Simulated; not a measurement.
# Molecular dynamics of H2W8C9

The input (input.yaml):

```yaml
accuracy: low
crystal:
  lattice:
    - [5.81166, 0.0, 0.0]
    - [0.0, 5.6753, 0.0]
    - [0.0, 0.0, 19.194204]
  atoms:
    - { symbol: W, position: [0.0, 0.0, 0.0520991] }
    - { symbol: C, position: [0.5, 0.25, 0.1395047] }
    - { symbol: W, position: [0.25, 0.0, 0.1832075] }
    - { symbol: C, position: [0.25, 0.25, 0.2706132] }
    - { symbol: W, position: [0.0, 0.5, 0.0520991] }
    - { symbol: C, position: [0.5, 0.75, 0.1395047] }
    - { symbol: W, position: [0.25, 0.5, 0.1832075] }
    - { symbol: C, position: [0.25, 0.75, 0.2706132] }
    - { symbol: W, position: [0.5, 0.0, 0.0520991] }
    - { symbol: C, position: [1.0, 0.25, 0.1395047] }
    - { symbol: W, position: [0.75, 0.0, 0.1832075] }
    - { symbol: C, position: [0.75, 0.25, 0.2706132] }
    - { symbol: W, position: [0.5, 0.5, 0.0520991] }
    - { symbol: C, position: [1.0, 0.75, 0.1395047] }
    - { symbol: W, position: [0.75, 0.5, 0.1832075] }
    - { symbol: C, position: [0.75, 0.75, 0.2706132] }
    - { symbol: C, position: [0.0967229, 0.9150841, 0.4105628] }
    - { symbol: H, position: [-0.0269356, 0.8196213, 0.4418222] }
    - { symbol: H, position: [0.2203814, 1.010547, 0.4418222] }
basis:
  ecutwfc: 420.0
kpoints:
  mp_grid: { grid: [2, 2, 1] }
hamiltonian:
  xc: pbe
scf:
  occupations: { method: fermi_dirac, width: 0.05 }
  lower_state_search: "off"
md:
  timestep: 0.75
  n_steps: 500
  ensemble: nve
  initial_velocities: zero
  seed: 107557
  initial_site_velocities:
    - { site: 16, velocity: [0.0, 0.0, -0.033175] }
    - { site: 17, velocity: [0.0, 0.0, -0.033175] }
    - { site: 18, velocity: [0.0, 0.0, -0.033175] }
  constraints: [{ sites: [0, 4, 8, 12] }]
```

Command:

```bash
$ dft run input.yaml --threads 2 --pin off --max-ram 5120MiB --backend cpu --events-out ev --progress --plain --runs-dir out
```

It starts from an unrelaxed structure (largest force component 2.79 eV/Å).

Output, in part (step lines):

```
md step     0: t =     0.00 fs  T =   412.6 K  F+E_penalty+E_count = -85336.14390928 eV  E_kin = 0.800010 eV  conserved = -85335.34389936 eV  (13 SCF iters)
md step     1: t =     0.75 fs  T =   433.1 K  F+E_penalty+E_count = -85336.18371814 eV  E_kin = 0.839644 eV  conserved = -85335.34407395 eV  (9 SCF iters)
md step     2: t =     1.50 fs  T =   463.3 K  F+E_penalty+E_count = -85336.24264465 eV  E_kin = 0.898215 eV  conserved = -85335.34442926 eV  (9 SCF iters)
md step     3: t =     2.25 fs  T =   500.6 K  F+E_penalty+E_count = -85336.31526485 eV  E_kin = 0.970563 eV  conserved = -85335.34470147 eV  (8 SCF iters)
md step     4: t =     3.00 fs  T =   542.9 K  F+E_penalty+E_count = -85336.39731836 eV  E_kin = 1.052590 eV  conserved = -85335.34472801 eV  (8 SCF iters)
md step     5: t =     3.75 fs  T =   589.9 K  F+E_penalty+E_count = -85336.48823959 eV  E_kin = 1.143700 eV  conserved = -85335.34453954 eV  (7 SCF iters)
md step     6: t =     4.50 fs  T =   642.9 K  F+E_penalty+E_count = -85336.59081507 eV  E_kin = 1.246527 eV  conserved = -85335.34428824 eV  (5 SCF iters)
md step     7: t =     5.25 fs  T =   703.9 K  F+E_penalty+E_count = -85336.70888603 eV  E_kin = 1.364750 eV  conserved = -85335.34413622 eV  (5 SCF iters)
[... lines left out ...]
md step   500: t =   375.00 fs  T =  3335.2 K  F+E_penalty+E_count = -85341.82645963 eV  E_kin = 6.466563 eV  conserved = -85335.35989640 eV  (9 SCF iters)
```

The steps, from the saved trajectory:

```csv
time (fs),T (K),potential energy less start (eV),conserved less start (meV/atom)
0,413,0.000,0.00
12,1526,-2.160,-0.05
24,2536,-4.115,0.05
36,3495,-6.041,-3.41
48,2094,-3.265,-0.25
60,3268,-5.537,0.00
72,3832,-6.644,-0.76
84,3842,-6.650,-0.07
96,2740,-4.523,-0.57
108,3628,-6.263,-1.47
120,4301,-7.577,-2.01
132,3474,-5.937,-0.09
144,5092,-9.090,-0.96
156,4989,-8.870,0.20
168,4611,-8.167,-1.38
180,3245,-5.491,0.05
192,3856,-6.676,0.03
204,4562,-8.054,-0.48
216,3790,-6.557,-0.46
228,2932,-4.861,1.28
240,3335,-5.643,1.25
252,4853,-8.603,0.39
264,3288,-5.591,-0.83
276,4100,-7.183,-1.80
288,4235,-7.429,-0.90
300,3448,-5.890,-0.28
312,3958,-6.892,-0.94
324,3688,-6.362,-0.62
336,3478,-5.946,-0.13
348,3782,-6.541,-0.42
360,4235,-7.408,0.19
372,2689,-4.406,0.39
```

The run went to its last step. The conserved energy wandered by up to 6.0 meV per atom (net -0.8 meV per atom), which is poor conservation. A run of 0.38 ps of so small a system gives no equilibrium averages. Limits of this set-up: coarse k mesh, thin slab, slab without dipole correction, a typed lattice constant that wasn't relaxed here, low accuracy level.

Mean squared displacements from the first frame to the last: W 0.03 Å², C 4.09 Å², H 44.25 Å².

Last frame:

```xyz
19
Lattice="5.8117 0.0000 0.0000 0.0000 5.6753 0.0000 0.0000 0.0000 19.1942" Properties=species:S:1:pos:R:3
W 0.000 0.000 1.000
C 2.809 1.483 2.478
W 1.248 -0.111 3.468
C 1.680 0.554 5.509
W 0.000 2.838 1.000
C 2.994 4.284 2.501
W 1.279 2.731 3.410
C 6.240 3.438 5.415
W 2.906 0.000 1.000
C 5.694 1.333 2.532
W 4.232 0.059 3.323
C 6.474 2.048 5.621
W 2.906 2.838 1.000
C 5.588 4.200 2.974
W 4.231 2.727 3.634
C 3.042 3.570 4.727
C 0.357 6.580 6.282
H 0.705 6.333 7.373
H 9.601 7.485 5.100
```

Time of the run: 37 min on 2 threads of AMD EPYC 7B13 (Zen 3), on a shared host, peak memory 1.2 GiB.
